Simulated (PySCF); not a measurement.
# SiSe (SMILES [Si][Se]) at PBE0/STO-6G

Aim: the vertical singlet–triplet gap of SiSe at PBE0/STO-6G, from 2 runs. 

The calculation is run with PySCF 2.14.0.

15 further runs of the same task are left out: 7 that didn't finish, 8 set aside as unsound or not needed.

## (1) Starting point

SiSe: 2 atoms, total charge 0, spin state singlet. As SMILES, `[Si][Se]`. The shape comes from GFN2-xTB, which is rough for such elements, and wasn't checked as a minimum.

Bond lengths: Si1–Se2 2.125 Å.

## (2) The energy at PBE0/STO-6G

Input file run.py:

```python
# SiSe
from pyscf import gto, dft

mol = gto.M(
    atom=[
    ('Si', (0.000000, 0.000000, 0.000000)),
    ('Se', (0.000000, 0.000000, 2.124530)),
],
    basis='sto-6g',
    charge=0,
    max_memory=1860,
    verbose=4,
)

mf = dft.RKS(mol, xc='pbe0')
mf.grids.level = 5
mf.conv_tol = 1e-10
mf.kernel()
if not mf.converged:
    mf = mf.newton().run(mf.mo_coeff, mf.mo_occ)

etot = mf.e_tot
print('E(%s) = %.9f' % ('PBE0', etot))
```

Started as:

```bash
$ OMP_NUM_THREADS=1 python run.py
```

What it wrote:

```text
PySCF version 2.14.0

[INPUT] num. atoms = 2
[INPUT] num. electrons = 48
[INPUT] charge = 0
[INPUT] spin (= nelec alpha-beta = 2S) = 0
[INPUT] symmetry False subgroup None
[INPUT] Mole.unit = angstrom
[INPUT] Symbol           X                Y                Z      unit          X                Y                Z       unit  Magmom
[INPUT]  1 Si     0.000000000000   0.000000000000   0.000000000000 AA    0.000000000000   0.000000000000   0.000000000000 Bohr   0.0
[INPUT]  2 Se     0.000000000000   0.000000000000   2.124530000000 AA    0.000000000000   0.000000000000   4.014779843422 Bohr   0.0

nuclear repulsion = 118.561918352727
number of shells = 13
number of NR pGTOs = 162
number of NR cGTOs = 27
basis = sto-6g
ecp = {}

******** <class 'pyscf.dft.rks.RKS'> ********
method = RKS
initial guess = minao
damping factor = 0
level_shift factor = 0
DIIS = <class 'pyscf.scf.diis.CDIIS'>
diis_start_cycle = 1
diis_space = 8
diis_damp = 0
SCF conv_tol = 1e-10
SCF conv_tol_grad = None
SCF max_cycles = 50
direct_scf = True
direct_scf_tol = 1e-13
XC library pyscf.dft.libxc version 7.0.0
    S. Lehtola, C. Steigemann, M. J.T. Oliveira, and M. A.L. Marques.,  SoftwareX 7, 1–5 (2018)
XC functionals = pbe0
radial grids:
    Treutler-Ahlrichs [JCP 102, 346 (1995); DOI:10.1063/1.469408] (M4) radial grids

becke partition: Becke, JCP 88, 2547 (1988); DOI:10.1063/1.454033
pruning grids: <function nwchem_prune>
grids dens level: 5
symmetrized grids: False
atomic radii adjust function: <function treutler_atomic_radii_adjust>
small_rho_cutoff = 0
Set gradient conv threshold to 1e-05
Initial guess from minao.
tot grids = 88288
init E= -2674.4556354264
  HOMO = -0.394209775889122  LUMO = -0.142357453219088  gap/eV = 6.85325
cycle= 1 E= -2676.80383986801  delta_E= -2.35  |g|= 0.626  |ddm|= 2.14
  HOMO = -0.0731359414315288  LUMO = 0.119072799152575  gap/eV = 5.23027
cycle= 2 E= -2674.38076770369  delta_E= 2.42  |g|= 1.81  |ddm|= 4.96
  HOMO = -0.141397748313038  LUMO = 0.0575083084433505  gap/eV = 5.41251
cycle= 3 E= -2677.13516364795  delta_E= -2.75  |g|= 0.127  |ddm|= 4.04
  HOMO = -0.163401090478215  LUMO = 0.0610150744871878  gap/eV = 6.10667
cycle= 4 E= -2677.13875655508  delta_E= -0.00359  |g|= 0.0955  |ddm|= 0.0693
  HOMO = -0.161161310968735  LUMO = 0.0569697422507938  gap/eV = 5.93565
cycle= 5 E= -2677.14224255696  delta_E= -0.00349  |g|= 0.0465  |ddm|= 0.0921
  HOMO = -0.159576004049907  LUMO = 0.0555718690389804  gap/eV = 5.85447
cycle= 6 E= -2677.14328773355  delta_E= -0.00105  |g|= 0.00185  |ddm|= 0.0876
  HOMO = -0.15962376933095  LUMO = 0.0555130136522639  gap/eV = 5.85417
cycle= 7 E= -2677.14328936558  delta_E= -1.63e-06  |g|= 0.000169  |ddm|= 0.00317
  HOMO = -0.159625174808373  LUMO = 0.0555161215304457  gap/eV = 5.85429
cycle= 8 E= -2677.14328937877  delta_E= -1.32e-08  |g|= 1.17e-05  |ddm|= 0.000277
  HOMO = -0.159625774358972  LUMO = 0.0555166479906197  gap/eV = 5.85432
cycle= 9 E= -2677.14328937882  delta_E= -5.73e-11  |g|= 2.85e-06  |ddm|= 1.52e-05
  HOMO = -0.159626330479476  LUMO = 0.0555171817145679  gap/eV = 5.85435
Extra cycle  E= -2677.1432893788  delta_E= 2.36e-11  |g|= 8.04e-06  |ddm|= 1.9e-05
converged SCF energy = -2677.1432893788
E(PBE0) = -2677.143289379
```

It took 3.3 s on 1 thread of Arm Neoverse V1, shared host; peak memory 0.21 GiB.

## (3) The triplet

Input file calc.py:

```python
from pyscf import gto, dft

molecule = gto.M(
    atom='''
Si       0.000000       0.000000       0.000000
Se       0.000000       0.000000       2.124530
''',
    verbose=3,
    spin=2,
    basis='sto-6g',
    max_memory=1860,
)

mf = dft.UKS(molecule)
mf.xc = 'pbe0'
mf.grids.level = 5
mf.conv_tol = 1e-10
mf.kernel()
if not mf.converged:
    mf = mf.newton().run(mf.mo_coeff, mf.mo_occ)

e_final = mf.e_tot
print('E(%s) = %.9f' % ('PBE0', e_final))
```

Started as:

```bash
$ OMP_NUM_THREADS=1 python calc.py
```

What it wrote:

```text
WARN: HOMO -0.14235745321909 >= LUMO -0.394209775889124

WARN: HOMO 0.0828771293646129 >= LUMO -0.0627738571571932

WARN: HOMO -0.0360811770426894 >= LUMO -0.0819796903116826

WARN: HOMO -0.0367994702651964 >= LUMO -0.0749048785489102

WARN: HOMO -0.0368311971443471 >= LUMO -0.0742306292281633

WARN: HOMO -0.0359097116208049 >= LUMO -0.073354606760176

WARN: HOMO -0.0359947301264126 >= LUMO -0.0734526919064432

WARN: HOMO -0.0360047440419088 >= LUMO -0.0734449533792428

WARN: HOMO -0.0360071657730582 >= LUMO -0.0734400032717237

WARN: HOMO -0.0360083708080213 >= LUMO -0.0734379816230332

WARN: HOMO -0.0360081699233023 >= LUMO -0.0734378334990417

WARN: HOMO -0.0360082310358649 >= LUMO -0.0734378674994134

converged SCF energy = -2677.01374597063  <S^2> = 2.0139416  2S+1 = 3.00928
E(PBE0) = -2677.013745971
```

Wall time 4.8 s (1 thread of Arm Neoverse V1, shared host); peak memory 0.21 GiB.

## (4) What came out

At PBE0/STO-6G:

| quantity | value |
| --- | --- |
| singlet: total energy | -2677.14329 Eh |
| singlet: dipole moment | 2.79 D |
| singlet: HOMO energy | -4.34 eV |
| singlet: LUMO energy | 1.51 eV |
| singlet: HOMO–LUMO gap | 5.85 eV |
| triplet: total energy | -2677.01375 Eh |
| triplet: dipole moment | 2.99 D |
| triplet: HOMO energy (highest over α and β) | -0.98 eV |
| triplet: ⟨S²⟩ | 2.014 |
| vertical energy of the triplet above the singlet | 3.525 eV |

What this shows: At this shape the triplet lies 3.53 eV (340 kJ/mol) above the singlet. In a minimal basis such a difference can be off by several eV, whatever the method.
